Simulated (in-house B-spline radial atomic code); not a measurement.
# Ra⁴⁸⁺: binding energies from hole states

How much more does a second hole in Ra⁴⁸⁺ cost because of the first?

Method: Dirac-Hartree-Fock, average of configuration, Fermi nucleus, basis-set limit. Code: in-house B-spline radial atomic code version 1.

### 1 What is computed

| Quantity | Value |
| --- | --- |
| element | radium (Z = 88) |
| charge | +48 |
| electrons | 40 |
| configuration | [Kr] 4d4 |
| Hamiltonian | Dirac-Coulomb |
| nucleus | Fermi, rms radius 5.721 fm |

Outer shells as boxes (Hund's rule):

[Kr] 4d4
```
[Kr] core
4d [↑ ][↑ ][↑ ][↑ ][  ]
```

The boxes draw the filling by Hund's rule, which heavy ions in jj coupling don't follow; these runs average over all states of the configuration.

Settings of the run:

```ini
Z = 88
electrons = 40.0
configuration = [Kr] 4d4
hamiltonian = dirac
method = hf
spin_polarised = False
nucleus = fermi
rms_radius = 5.7211
mass_number = 226
atomic_mass = 226.025408186
speed_of_light = 137.035999084
```

From the earlier run of the reference: total energy -23419.161195 hartree. Levels, eight at most:

```
orbital  occupation  energy (eV)  <r> (bohr)
  3p3/2           4     -6144.62      0.1626
  3d3/2           4     -5622.86      0.1408
  3d5/2           6     -5472.53      0.1457
  4s1/2           2     -3275.86      0.3165
  4p1/2           2     -3120.61      0.3124
  4p3/2           4     -2888.71      0.3370
  4d3/2         1.6     -2665.10      0.3246
  4d5/2         2.4     -2617.80      0.3315
```

Single holes known from earlier runs (ΔSCF): 1s 106974.9 eV, 3p1/2 6864.46 eV, 3p3/2 6137.73 eV, 4d 2635.59 eV.

### 2 The 3p3/2 and 3p3/2 holes

In configurations, a minus sign after the shell means j = l − 1/2 and a plus sign j = l + 1/2; the count of electrons follows.

The settings differ from step 1 so:

```diff
@@ -1,4 +1,4 @@
 Z = 88
-electrons = 40.0
-configuration = [Kr] 4d4
+electrons = 38.0
+configuration = 1s2 2s2 2p6 3s2 3p-2 3p+2 3d10 4s2 4p6 4d4
 hamiltonian = dirac
```

The program writes no log. Results of the run, from its result record (rounded, main fields):

```text
{
  "status": "converged",
  "iterations": 8,
  "energy [hartree]": {"total": -22963.1886811, "kinetic": 27842.407302, "nuclear": -54949.3716411, "coulomb": 4454.5601274, "exact_exchange": -310.784469436},
  "breit [hartree]": {"gaunt": 33.89729, "retardation": -3.475396, "frequency_dependence": -0.739101},
  "qed [hartree]": {"self_energy": 27.97198, "uehling": -6.554263, "wichmann_kroll": 0.330896},
  "recoil [hartree]": 0.0343052,
  "total_with_corrections [hartree]": -22911.722969,
  "orbitals [hartree, bohr; first row names the columns]": [
    ["name", "occ", "eps", "<r>"],
    ["1s1/2", 2.0, -3948.1558, 0.014563],
    ["2s1/2", 2.0, -813.0567, 0.060331],
    ["2p1/2", 2.0, -786.1088, 0.049179],
    ["2p3/2", 4.0, -672.18454, 0.058839],
    ["3s1/2", 2.0, -273.8495, 0.15438],
    ["3p1/2", 2.0, -262.59614, 0.14519],
    ["3p3/2", 2.0, -235.5439, 0.16187],
    ["3d3/2", 4.0, -216.93607, 0.1394],
    ["3d5/2", 6.0, -210.92778, 0.14417],
    ["4s1/2", 2.0, -126.87073, 0.31174],
    ["4p1/2", 2.0, -121.30212, 0.30703],
    ["4p3/2", 4.0, -112.29658, 0.33067],
    ["4d3/2", 1.6, -104.42116, 0.31721],
    ["4d5/2", 2.4, -102.55684, 0.32407]
  ],
  "sum_r [bohr^k]": {"-1": 624.528, "1": 6.674526, "2": 1.834153},
  "energy_minus_base [hartree]": 455.972514,
  "energy_minus_base_with_corrections [hartree]": 455.187498
}
```

Run time: 0.53 s. Hardware: 1 thread, shared host.

energy_minus_base is the energy less that of the reference run.

### 3 The 3p1/2 and 4d holes

The settings differ from step 2 so:

```diff
@@ -2,3 +2,3 @@
 electrons = 38.0
-configuration = 1s2 2s2 2p6 3s2 3p-2 3p+2 3d10 4s2 4p6 4d4
+configuration = 1s2 2s2 2p6 3s2 3p-1 3p+4 3d10 4s2 4p6 4d3
 hamiltonian = dirac
```

Result record:

```text
{
  "status": "converged",
  "iterations": 8,
  "energy [hartree]": {"total": -23066.7951847, "kinetic": 27880.7583683, "nuclear": -55142.7938514, "coulomb": 4511.36288262, "exact_exchange": -316.122584305},
  "breit [hartree]": {"gaunt": 34.02094, "retardation": -3.537236, "frequency_dependence": -0.8226462},
  "qed [hartree]": {"self_energy": 28.02244, "uehling": -6.537916, "wichmann_kroll": 0.329996},
  "recoil [hartree]": 0.03459127,
  "total_with_corrections [hartree]": -23015.2850183,
  "orbitals [hartree, bohr; first row names the columns]": [
    ["name", "occ", "eps", "<r>"],
    ["1s1/2", 2.0, -3945.7457, 0.014563],
    ["2s1/2", 2.0, -810.92293, 0.060341],
    ["2p1/2", 2.0, -783.38918, 0.04925],
    ["2p3/2", 4.0, -670.27753, 0.058801],
    ["3s1/2", 2.0, -272.77969, 0.15465],
    ["3p1/2", 1.0, -261.39826, 0.14599],
    ["3p3/2", 4.0, -234.01391, 0.16168],
    ["3d3/2", 4.0, -214.95361, 0.13978],
    ["3d5/2", 6.0, -209.74607, 0.14464],
    ["4s1/2", 2.0, -126.26261, 0.31276],
    ["4p1/2", 2.0, -120.48676, 0.30808],
    ["4p3/2", 4.0, -111.81259, 0.33222],
    ["4d3/2", 1.2, -103.83308, 0.31884],
    ["4d5/2", 1.8, -102.0423, 0.32551]
  ],
  "sum_r [bohr^k]": {"-1": 626.7258, "1": 6.55153, "2": 1.764137},
  "energy_minus_base [hartree]": 352.36601,
  "energy_minus_base_with_corrections [hartree]": 351.625449
}
```

It took 0.52 s on 1 thread, shared host.

### 4 The 3p3/2 and 3p1/2 holes

The settings differ from step 3 so:

```diff
@@ -2,3 +2,3 @@
 electrons = 38.0
-configuration = 1s2 2s2 2p6 3s2 3p-1 3p+4 3d10 4s2 4p6 4d3
+configuration = 1s2 2s2 2p6 3s2 3p-1 3p+3 3d10 4s2 4p6 4d4
 hamiltonian = dirac
```

Result record:

```text
{
  "status": "converged",
  "iterations": 8,
  "energy [hartree]": {"total": -22936.337327, "kinetic": 27742.1902127, "nuclear": -54810.735054, "coulomb": 4439.94342977, "exact_exchange": -307.73591547},
  "breit [hartree]": {"gaunt": 33.63247, "retardation": -3.476108, "frequency_dependence": -0.7867228},
  "qed [hartree]": {"self_energy": 27.97599, "uehling": -6.540259, "wichmann_kroll": 0.3300771},
  "recoil [hartree]": 0.03452532,
  "total_with_corrections [hartree]": -22885.1673551,
  "orbitals [hartree, bohr; first row names the columns]": [
    ["name", "occ", "eps", "<r>"],
    ["1s1/2", 2.0, -3949.3344, 0.014562],
    ["2s1/2", 2.0, -813.64493, 0.060314],
    ["2p1/2", 2.0, -786.3524, 0.049222],
    ["2p3/2", 4.0, -672.92389, 0.058816],
    ["3s1/2", 2.0, -274.10012, 0.15434],
    ["3p1/2", 1.0, -263.16288, 0.14561],
    ["3p3/2", 3.0, -235.69023, 0.16178],
    ["3d3/2", 4.0, -216.84753, 0.13927],
    ["3d5/2", 6.0, -211.41624, 0.14407],
    ["4s1/2", 2.0, -126.93065, 0.31158],
    ["4p1/2", 2.0, -121.24018, 0.30669],
    ["4p3/2", 4.0, -112.41152, 0.3303],
    ["4d3/2", 1.6, -104.46454, 0.31707],
    ["4d5/2", 2.4, -102.63265, 0.32379]
  ],
  "sum_r [bohr^k]": {"-1": 622.9524, "1": 6.686756, "2": 1.837542},
  "energy_minus_base [hartree]": 482.823868,
  "energy_minus_base_with_corrections [hartree]": 481.743112
}
```

It took 0.58 s on 1 thread, shared host.

Radial density 4πr²n(r) and radial functions P(r) = rR(r):

```
r (bohr)      4πr²n    3p3/2    4d5/2
 0.00116      22.13   0.0136   0.0001
 0.00167      35.45   0.0265   0.0001
 0.00241      54.67   0.0513   0.0004
 0.00346      79.14   0.0971   0.0012
 0.00498      105.9   0.1807   0.0032
 0.00716      126.8   0.3257   0.0087
  0.0103      132.0   0.5618   0.0232
  0.0148      120.8   0.9055   0.0589
  0.0213      115.0   1.3215   0.1424
  0.0306      138.8   1.6353   0.3161
  0.0440      165.0   1.4923   0.6258
  0.0633      144.2   0.4983   1.0400
  0.0910      131.0  -1.2305   1.2968
   0.131      138.5  -2.6086   0.8674
   0.188      75.28  -2.4164  -0.4915
   0.270      56.27  -1.1238  -1.8496
   0.389      37.54  -0.2287  -1.7456
   0.559      4.279  -0.0181  -0.6519
   0.804    0.04640  -0.0006  -0.0778
    1.16  1.933e-05   0.0000  -0.0018
```

On the record's full grid the radial density has clear maxima near r = 0.010, 0.044, 0.11 bohr.

### 5 The 4d and 4d holes

The settings differ from step 4 so:

```diff
@@ -2,3 +2,3 @@
 electrons = 38.0
-configuration = 1s2 2s2 2p6 3s2 3p-1 3p+3 3d10 4s2 4p6 4d4
+configuration = 1s2 2s2 2p6 3s2 3p6 3d10 4s2 4p6 4d2
 hamiltonian = dirac
```

Result record:

```text
{
  "status": "converged",
  "iterations": 8,
  "energy [hartree]": {"total": -23222.8623425, "kinetic": 28117.2612701, "nuclear": -55611.3204192, "coulomb": 4597.53878571, "exact_exchange": -326.341979136},
  "breit [hartree]": {"gaunt": 34.65352, "retardation": -3.596318, "frequency_dependence": -0.8111491},
  "qed [hartree]": {"self_energy": 28.06439, "uehling": -6.549397, "wichmann_kroll": 0.3307228},
  "recoil [hartree]": 0.03446114,
  "total_with_corrections [hartree]": -23170.7361156,
  "orbitals [hartree, bohr; first row names the columns]": [
    ["name", "occ", "eps", "<r>"],
    ["1s1/2", 2.0, -3940.9948, 0.014566],
    ["2s1/2", 2.0, -807.61291, 0.060383],
    ["2p1/2", 2.0, -780.18247, 0.049236],
    ["2p3/2", 4.0, -666.89217, 0.058851],
    ["3s1/2", 2.0, -271.1985, 0.15502],
    ["3p1/2", 2.0, -259.06126, 0.14595],
    ["3p3/2", 4.0, -232.17966, 0.16224],
    ["3d3/2", 4.0, -213.14249, 0.14042],
    ["3d5/2", 6.0, -207.58254, 0.14531],
    ["4s1/2", 2.0, -125.52973, 0.31412],
    ["4p1/2", 2.0, -119.79048, 0.30984],
    ["4p3/2", 4.0, -111.1, 0.33392],
    ["4d3/2", 0.8, -103.15559, 0.32081],
    ["4d5/2", 1.2, -101.37349, 0.32754]
  ],
  "sum_r [bohr^k]": {"-1": 632.0501, "1": 6.401465, "2": 1.685108},
  "energy_minus_base [hartree]": 196.298852,
  "energy_minus_base_with_corrections [hartree]": 196.174351
}
```

Wall time 0.51 s (1 thread, shared host).

### 6 The 1s and 1s holes

The settings differ from step 5 so:

```diff
@@ -2,3 +2,3 @@
 electrons = 38.0
-configuration = 1s2 2s2 2p6 3s2 3p6 3d10 4s2 4p6 4d2
+configuration = 2s2 2p6 3s2 3p6 3d10 4s2 4p6 4d4
 hamiltonian = dirac
```

Result record:

```text
{
  "status": "converged",
  "iterations": 8,
  "energy [hartree]": {"total": -15495.5462913, "kinetic": 18018.6261886, "nuclear": -37308.0807473, "coulomb": 4050.26832916, "exact_exchange": -256.360061824},
  "breit [hartree]": {"gaunt": 11.03277, "retardation": -1.025814, "frequency_dependence": -0.0501781},
  "qed [hartree]": {"self_energy": 6.866257, "uehling": -1.312488, "wichmann_kroll": 0.06624244},
  "recoil [hartree]": 0.0278892,
  "total_with_corrections [hartree]": -15479.9416098,
  "orbitals [hartree, bohr; first row names the columns]": [
    ["name", "occ", "eps", "<r>"],
    ["2s1/2", 2.0, -836.33129, 0.059344],
    ["2p1/2", 2.0, -818.23028, 0.047886],
    ["2p3/2", 4.0, -695.52796, 0.057555],
    ["3s1/2", 2.0, -279.90556, 0.15192],
    ["3p1/2", 2.0, -269.57847, 0.14196],
    ["3p3/2", 4.0, -240.40156, 0.15837],
    ["3d3/2", 4.0, -221.1436, 0.13659],
    ["3d5/2", 6.0, -214.98576, 0.1416],
    ["4s1/2", 2.0, -128.37219, 0.30823],
    ["4p1/2", 2.0, -123.16622, 0.30241],
    ["4p3/2", 4.0, -113.79586, 0.32688],
    ["4d3/2", 1.6, -105.44465, 0.31372],
    ["4d5/2", 2.4, -103.4867, 0.32074]
  ],
  "sum_r [bohr^k]": {"-1": 423.9764, "1": 6.862373, "2": 1.842135},
  "energy_minus_base [hartree]": 7923.6149,
  "energy_minus_base_with_corrections [hartree]": 7886.96886
}
```

It took 0.49 s on 1 thread, shared host.

### 7 Binding energies

| two holes | ΔSCF (eV) | less the two single holes (eV) |
| --- | --- | --- |
| 3p3/2 and 3p3/2 | 12407.6 | 132.19 |
| 3p1/2 and 4d | 9588.37 | 88.31 |
| 3p3/2 and 3p1/2 | 13138.3 | 136.11 |
| 4d and 4d | 5341.56 | 70.38 |
| 1s and 1s | 215612.5 | 1662.80 |

Two holes cost more than the sum of each, because the second electron leaves a more charged ion. The excess runs from 70.4 eV (4d and 4d) to 1662.8 eV (1s and 1s); it tends to be largest where both holes are compact. Values are for the free ion, measured from the vacuum level.
